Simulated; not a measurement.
# AlBeH2 (doublet): one geometry, many settings at twist about Al1–Be2 = 73.5°

Aim: run AlBeH2 (doublet) at one geometry under a spread of methods and options, and see what each costs and gives.

Method: the settings change from run to run; program: unnamed code, Gaussian basis.

12 further runs of the same task are left out: 10 that didn't finish, 2 set aside as unsound or not needed. Runs told in other sessions of the task aren't counted.

### Step 1. The system

The geometry derives from a PBE0/def2-TZVP stationary point (not a proven minimum). One half is turned about the bond named; the halves are rigid.

4 atoms, charge 0, spin multiplicity 2.

Atoms are counted from 1 here; the program's logs count them from 0.

Bond lengths: Al1–H3 1.603 Å, Be2–H4 1.345 Å.

### Step 2. MP2 on ROHF/6-31G

The input, in.yaml:

```yaml
crystal:
  periodic: [false, false, false]
  atoms:
    - {symbol: Al, position_ang: [0.006191, -0.091838, 0.612027]}
    - {symbol: Be, position_ang: [0.006191, 0.140916, -1.695189]}
    - {symbol: H, position_ang: [0.006191, 0.993589, 1.791621]}
    - {symbol: H, position_ang: [-0.227265, 0.204857, -3.017977]}
basis:
  gaussian: {orbitals: 6-31G}
magnetization: {spin_polarized: false, initial_magnetization: 1}
correlation: {method: mp2, electrons: valence}
accuracy: high
scf: {lower_state_search: full}
```

Run with:

```bash
dft run in.yaml --threads 1 --pin off --events-out ev --progress --plain --max-ram 2393MiB
```

What it wrote:

```text
Functional definition: HF
  name "HF"
  cite "Fock, Z. Phys. 61, 126 (1930) doi:10.1007/BF01340294"
  parent pbe
  exchange = exact_x
  correlation = 0
579 factors; integrals over basis functions are off by at most 3.6e-9 eV
mean field evaluation 1: about -7009.0989 eV, gradient 9.0e0 eV
mean field evaluation 2: about -7009.0985 eV, gradient 9.0e0 eV
mean field evaluation 4: about -7010.0598 eV, gradient 5.7e-1 eV
mean field evaluation 8: about -7010.0679 eV, gradient 4.1e-3 eV
mean field evaluation 16: about -7010.0047 eV, gradient 6.8e-1 eV
mean field evaluation 32: about -7006.2863 eV, gradient 6.0e0 eV
mean field evaluation 64: about -7010.0680 eV, gradient 1.5e-2 eV
mean field -7010.06792384 eV, -257.6152446063 hartree, gradient 1.3e-8 eV, S^2 0.750000; 7 other end points of the search recorded, 0 dependent functions left out
mean field evaluation 96: about -7010.1073 eV, gradient 1.1e-1 eV
5 core orbitals not correlated, not the lowest: weight in the atoms' cores, before any rotation towards them, 1.000 or more for the frozen orbitals, at most 0.000 for the correlated occupied ones
reference -7010.06792384 eV, -257.6152446063 hartree; 5, 4 occupied and 16, 17 virtual orbitals, 579 factors
second order -1.32315793 eV of doubles, -0.01657534 eV of singles
Total energy: -7011.40765711 eV, -257.6644788959 hartree
```

Wall time 0.39 s (1 thread of INTEL XEON PLATINUM 8581C at 2.30GHz, shared host).

### Step 3. BCCD(T) on ROHF/STO-3G

in.yaml, as its differences from that of step 2:

```diff
@@ -8,6 +8,5 @@
 basis:
-  gaussian: {orbitals: 6-31G}
+  gaussian: {orbitals: STO-3G}
 magnetization: {spin_polarized: false, initial_magnetization: 1}
-correlation: {method: mp2, electrons: valence}
+correlation: {method: bccd_t, electrons: valence, diis_vectors: 1}
 accuracy: high
-scf: {lower_state_search: full}
```

Same command.

What it wrote, shortened:

```text
Functional definition: HF
  name "HF"
  cite "Fock, Z. Phys. 61, 126 (1930) doi:10.1007/BF01340294"
  parent pbe
[...]
260 factors; integrals over basis functions are off by at most 3.1e-9 eV
[...]
mean field -6925.70788287 eV, -254.5150702819 hartree, gradient 1.7e-8 eV, S^2 0.750000; 4 other end points of the search recorded, 0 dependent functions left out
[...]
determinant -6925.70788287 eV, -254.5150702819 hartree, with singles and doubles -6927.51960630 eV, -254.5816498902 hartree
determinant -6924.24384447 eV, -254.4612678632 hartree, with singles and doubles -6926.42570338 eV, -254.5414496994 hartree
5 core orbitals not correlated, not the lowest: weight in the atoms' cores, before any rotation towards them, 0.999 or more for the frozen orbitals, at most 0.000 for the correlated occupied ones
reference -6925.70788287 eV, -254.5150702819 hartree; 5, 4 occupied and 6, 7 virtual orbitals, 260 factors
second order -1.10051033 eV of doubles, -0.03179174 eV of singles
cycle   1  -1.82344483 eV  change   -1.2e-2 eV  update   1.3e-2
[...]
cycle  58  -1.81341708 eV  change  -9.0e-11 eV  update  4.7e-10
perturbative correction -0.02676850 eV, -0.0009837243 hartree
Total energy: -6927.54806845 eV, -254.5826958548 hartree
```

Wall time 0.33 s (1 thread of INTEL XEON PLATINUM 8581C at 2.30GHz, shared host).

From the report: correlation -1.8402 eV; largest double amplitude 0.07.

### Step 4. NEVPT4(SD)(5,3)/6-31G

in.yaml, as its differences from that of step 3:

```diff
@@ -8,5 +8,4 @@
 basis:
-  gaussian: {orbitals: STO-3G}
+  gaussian: {orbitals: 6-31G}
 magnetization: {spin_polarized: false, initial_magnetization: 1}
-correlation: {method: bccd_t, electrons: valence, diis_vectors: 1}
-accuracy: high
+correlation: {method: fic_nevpt4_sd, electrons: outside_noble_gas, active_space: {window: {electrons: 5, orbitals: 3}, states: [{multiplicity: 2, weights: [1, 1, 0.5]}], root: 0}}
```

Same command.

What it wrote, shortened:

```text
Functional definition: HF
  name "HF"
  cite "Fock, Z. Phys. 61, 126 (1930) doi:10.1007/BF01340294"
  parent pbe
[...]
542 factors; integrals over basis functions are off by at most 2.5e-7 eV
[...]
mean field -7010.06792382 eV, -257.6152446055 hartree, gradient 2.0e-6 eV, S^2 0.750000; 4 other end points of the search recorded, 0 dependent functions left out
reference -7010.06792382 eV, -257.6152446055 hartree; 10, 9 occupied and 16, 17 virtual orbitals, 542 factors
state -7009.95799248 eV, -257.6112047034 hartree
state -7005.74564742 eV, -257.4564038777 hartree
state -7001.70000473 eV, -257.3077292511 hartree
state -7009.95799248 eV, -257.6112047034 hartree; corrected -7011.86714892 eV, -257.6813649086 hartree
state -7005.74564742 eV, -257.4564038777 hartree; corrected -7008.48278204 eV, -257.5569917198 hartree
state -7001.70000473 eV, -257.3077292511 hartree; corrected -7169.25408375 eV, -263.4652280829 hartree
state -7009.83447432 eV, -257.6066654947 hartree
state -7005.78215341 eV, -257.4577454483 hartree
state -7001.79017107 eV, -257.3110428030 hartree
state -7009.83447432 eV, -257.6066654947 hartree; corrected -7011.87362726 eV, -257.6816029831 hartree
state -7005.78215341 eV, -257.4577454483 hartree; corrected -7008.48118537 eV, -257.5569330431 hartree
state -7001.79017107 eV, -257.3110428030 hartree; corrected -6992.11773093 eV, -256.9555871840 hartree
state -7009.95799248 eV, -257.6112047034 hartree; corrected -7011.86714892 eV, -257.6813649086 hartree
state -7005.74564742 eV, -257.4564038777 hartree; corrected -7008.48278204 eV, -257.5569917198 hartree
state -7001.70000473 eV, -257.3077292511 hartree; corrected -7169.25408375 eV, -263.4652280829 hartree
[...]
WARN: the results are in doubt because a perturber of the state at -7001.70000473 eV, -257.3077292511 hartree has the amplitude 20.37; its orbitals belong in the active space
Total energy: -7011.86714892 eV, -257.6813649086 hartree
In doubt: a perturber of the state at -7001.70000473 eV, -257.3077292511 hartree has the amplitude 20.37; its orbitals belong in the active space
```

It took 0.72 s on 1 thread of INTEL XEON PLATINUM 8581C at 2.30GHz, shared host.

From the report: 3 determinants; active occupations (of the averaged states) 1.80, 1.60, 1.60. The program marks this result as in doubt; its last lines say why.

### Step 5. CCSD(T) on ROHF/def2-SVPD

The input, in.yaml:

```yaml
crystal:
  periodic: [false, false, false]
  atoms:
    - {symbol: Al, position_ang: [0.006191, -0.091838, 0.612027]}
    - {symbol: Be, position_ang: [0.006191, 0.140916, -1.695189]}
    - {symbol: H, position_ang: [0.006191, 0.993589, 1.791621]}
    - {symbol: H, position_ang: [-0.227265, 0.204857, -3.017977]}
basis:
  gaussian: {orbitals: def2-SVPD}
magnetization: {spin_polarized: false, initial_magnetization: 1}
correlation: {method: ccsd_t, electrons: outside_noble_gas}
scf: {lower_state_search: off}
output: {forces: true}
```

Same command.

What it wrote, shortened:

```text
Functional definition: HF
  name "HF"
  cite "Fock, Z. Phys. 61, 126 (1930) doi:10.1007/BF01340294"
  parent pbe
[...]
524 factors; integrals over basis functions are off by at most 1.1e-3 eV
[...]
mean field -7008.44435363 eV, -257.5555795019 hartree, gradient 1.9e-6 eV, S^2 0.750000; 0 other end points of the search recorded, 0 dependent functions left out
6 core orbitals not correlated: weight in the atoms' cores, before any rotation towards them, 1.000 or more for the frozen orbitals, at most 0.000 for the correlated occupied ones
reference -7008.44435363 eV, -257.5555795019 hartree; 4, 3 occupied and 42, 43 virtual orbitals, 524 factors
second order -2.23165026 eV of doubles, -0.02914705 eV of singles
cycle   1  -2.79468968 eV  change   -5.3e-1 eV  update   6.9e-2
[...]
cycle  20  -3.05990341 eV  change    1.3e-7 eV  update   2.6e-7
perturbative correction -0.06272517 eV, -0.0023051076 hartree
[...]
Total energy: -7011.56698222 eV, -257.6703339858 hartree
Atom 0 at     0.006191    -0.091838     0.612027 Å, force     0.029932    -0.110225     0.154059 eV/Å
Atom 1 at     0.006191     0.140916    -1.695189 Å, force    -0.191981     0.196426    -0.203083 eV/Å
Atom 2 at     0.006191     0.993589     1.791621 Å, force     0.025515     0.014542    -0.047699 eV/Å
Atom 3 at    -0.227265     0.204857    -3.017977 Å, force     0.136534    -0.100743     0.096724 eV/Å
Dipole moment:     0.081674    -0.041533     0.007693 e Å
Checks for a lower state left out: starts, cluster_reference, orbital_swaps, neighbouring_geometries, increment
```

Run time: 2.4 s. Hardware: 1 thread of INTEL XEON PLATINUM 8581C at 2.30GHz, shared host.

From the report: correlation -3.1226 eV; T1 0.034; largest double amplitude 0.04.

### Step 6. HF (UHF)/6-31G*

The input, in.yaml:

```yaml
crystal:
  periodic: [false, false, false]
  atoms:
    - {symbol: Al, position_ang: [0.006191, -0.091838, 0.612027]}
    - {symbol: Be, position_ang: [0.006191, 0.140916, -1.695189]}
    - {symbol: H, position_ang: [0.006191, 0.993589, 1.791621]}
    - {symbol: H, position_ang: [-0.227265, 0.204857, -3.017977]}
basis:
  gaussian: {orbitals: "6-31G*"}
magnetization: {spin_polarized: true, initial_magnetization: 1}
hamiltonian: {xc: hf}
output: {orbitals: {seedname: orbitals}}
```

The command is unchanged.

What it wrote:

```text
Functional definition: HF
  name "HF"
  cite "Fock, Z. Phys. 61, 126 (1930) doi:10.1007/BF01340294"
  parent pbe
  exchange = exact_x
  correlation = 0
369 factors; integrals over basis functions are off by at most 1.2e-3 eV
mean field evaluation 1: about -7009.3173 eV, gradient 7.6e0 eV
mean field evaluation 2: about -7009.4083 eV, gradient 7.8e0 eV
mean field evaluation 4: about -7010.5696 eV, gradient 7.9e-1 eV
mean field evaluation 8: about -7010.5918 eV, gradient 2.0e-3 eV
mean field evaluation 16: about -7010.3338 eV, gradient 9.1e-1 eV
mean field evaluation 32: about -7009.7947 eV, gradient 5.5e-1 eV
mean field evaluation 64: about -7009.6437 eV, gradient 2.5e0 eV
mean field -7010.59176012 eV, -257.6344952346 hartree, gradient 2.6e-5 eV, S^2 0.775044; 2 other end points of the search recorded, 0 dependent functions left out
reference -7010.59176012 eV, -257.6344952346 hartree; 10, 9 occupied and 28, 29 virtual orbitals, 369 factors
Total energy: -7010.59176012 eV, -257.6344952346 hartree
```

It took 0.3 s on 1 thread of INTEL XEON PLATINUM 8581C at 2.30GHz, shared host.

From the report: ⟨S²⟩ of the determinant 0.775 (pure doublet: 0.75).

### Step 7. CCSDT(Q) on UHF/cc-pVDZ

in.yaml, as its differences from that of step 6:

```diff
@@ -8,5 +8,5 @@
 basis:
-  gaussian: {orbitals: "6-31G*"}
+  gaussian: {orbitals: cc-pVDZ}
 magnetization: {spin_polarized: true, initial_magnetization: 1}
-hamiltonian: {xc: hf}
-output: {orbitals: {seedname: orbitals}}
+correlation: {method: ccsdt_q, electrons: outside_noble_gas}
+scf: {lower_state_search: light}
```

Launched as before.

What it wrote, shortened:

```text
Functional definition: HF
  name "HF"
  cite "Fock, Z. Phys. 61, 126 (1930) doi:10.1007/BF01340294"
  parent pbe
[...]
759 factors; integrals over basis functions are off by at most 2.1e-7 eV
[...]
mean field -7011.05783231 eV, -257.6516230718 hartree, gradient 2.7e-6 eV, S^2 0.782383; 9 other end points of the search recorded, 0 dependent functions left out
determinant -7011.05783231 eV, -257.6516230718 hartree, with singles and doubles -7014.20931228 eV, -257.7674378244 hartree
determinant -7010.27759022 eV, -257.6229497037 hartree, with singles and doubles -7013.55537336 eV, -257.7434060124 hartree
determinant -7008.09609273 eV, -257.5427811497 hartree, with singles and doubles -7011.52854170 eV, -257.6689213227 hartree
determinant -7007.76855210 eV, -257.5307442534 hartree, with singles and doubles -7011.00673758 eV, -257.6497453748 hartree
6 core orbitals not correlated: weight in the atoms' cores, before any rotation towards them, 1.000 or more for the frozen orbitals, at most 0.000 for the correlated occupied ones
reference -7011.05783231 eV, -257.6516230718 hartree; 4, 3 occupied and 32, 33 virtual orbitals, 759 factors
second order -2.31466545 eV of doubles, -0.00000000 eV of singles
cycle   1  -2.87535585 eV  change   -5.6e-1 eV  update   7.3e-2
[...]
cycle  23  -3.23924765 eV  change   -1.9e-7 eV  update   6.5e-7
perturbative correction -0.00227675 eV, -0.0000836691 hartree
Total energy: -7014.29935671 eV, -257.7707468964 hartree
```

Run time: 8 s. Hardware: 1 thread of INTEL XEON PLATINUM 8581C at 2.30GHz, shared host.

From the report: ⟨S²⟩ of the determinant 0.782 (pure doublet: 0.75); correlation -3.2415 eV; T1 0.024; largest double amplitude 0.05.

### Step 8. The runs in one table

 † marks a result that the program doubts.

| level | correlated | functions | energy (eV) | time |
| --- | --- | --- | --- | --- |
| MP2 on ROHF/6-31G | valence | 26 | -7011.4077 | 0.39 s |
| BCCD(T) on ROHF/STO-3G | valence | 16 | -6927.5481 | 0.33 s |
| NEVPT4(SD)(5,3)/6-31G (lowest root of an average) † | outside noble gas | 26 | -7011.8671 | 0.72 s |
| CCSD(T) on ROHF/def2-SVPD | outside noble gas | 52 | -7011.5670 | 2.4 s |
| HF (UHF)/6-31G* |  | 38 | -7010.5918 | 0.3 s |
| CCSDT(Q) on UHF/cc-pVDZ | outside noble gas | 42 | -7014.2994 | 8 s |

### Step 9. Summary of results

```
quantity                         value
    runs                             6
quickest        HF (UHF)/6-31G*, 0.3 s
 slowest  CCSDT(Q) on UHF/cc-pVDZ, 8 s
```

Total energies in different bases, with other cores or another treatment of relativity can't be set against each other. CCSDT(Q) on UHF/cc-pVDZ took 27 times as long as HF (UHF)/6-31G*; the jobs differ in more than the method.

Hardware used for the timed runs behind this: one thread of Intel Xeon Platinum 8581C. The machines were shared with other jobs. The program was a development build.
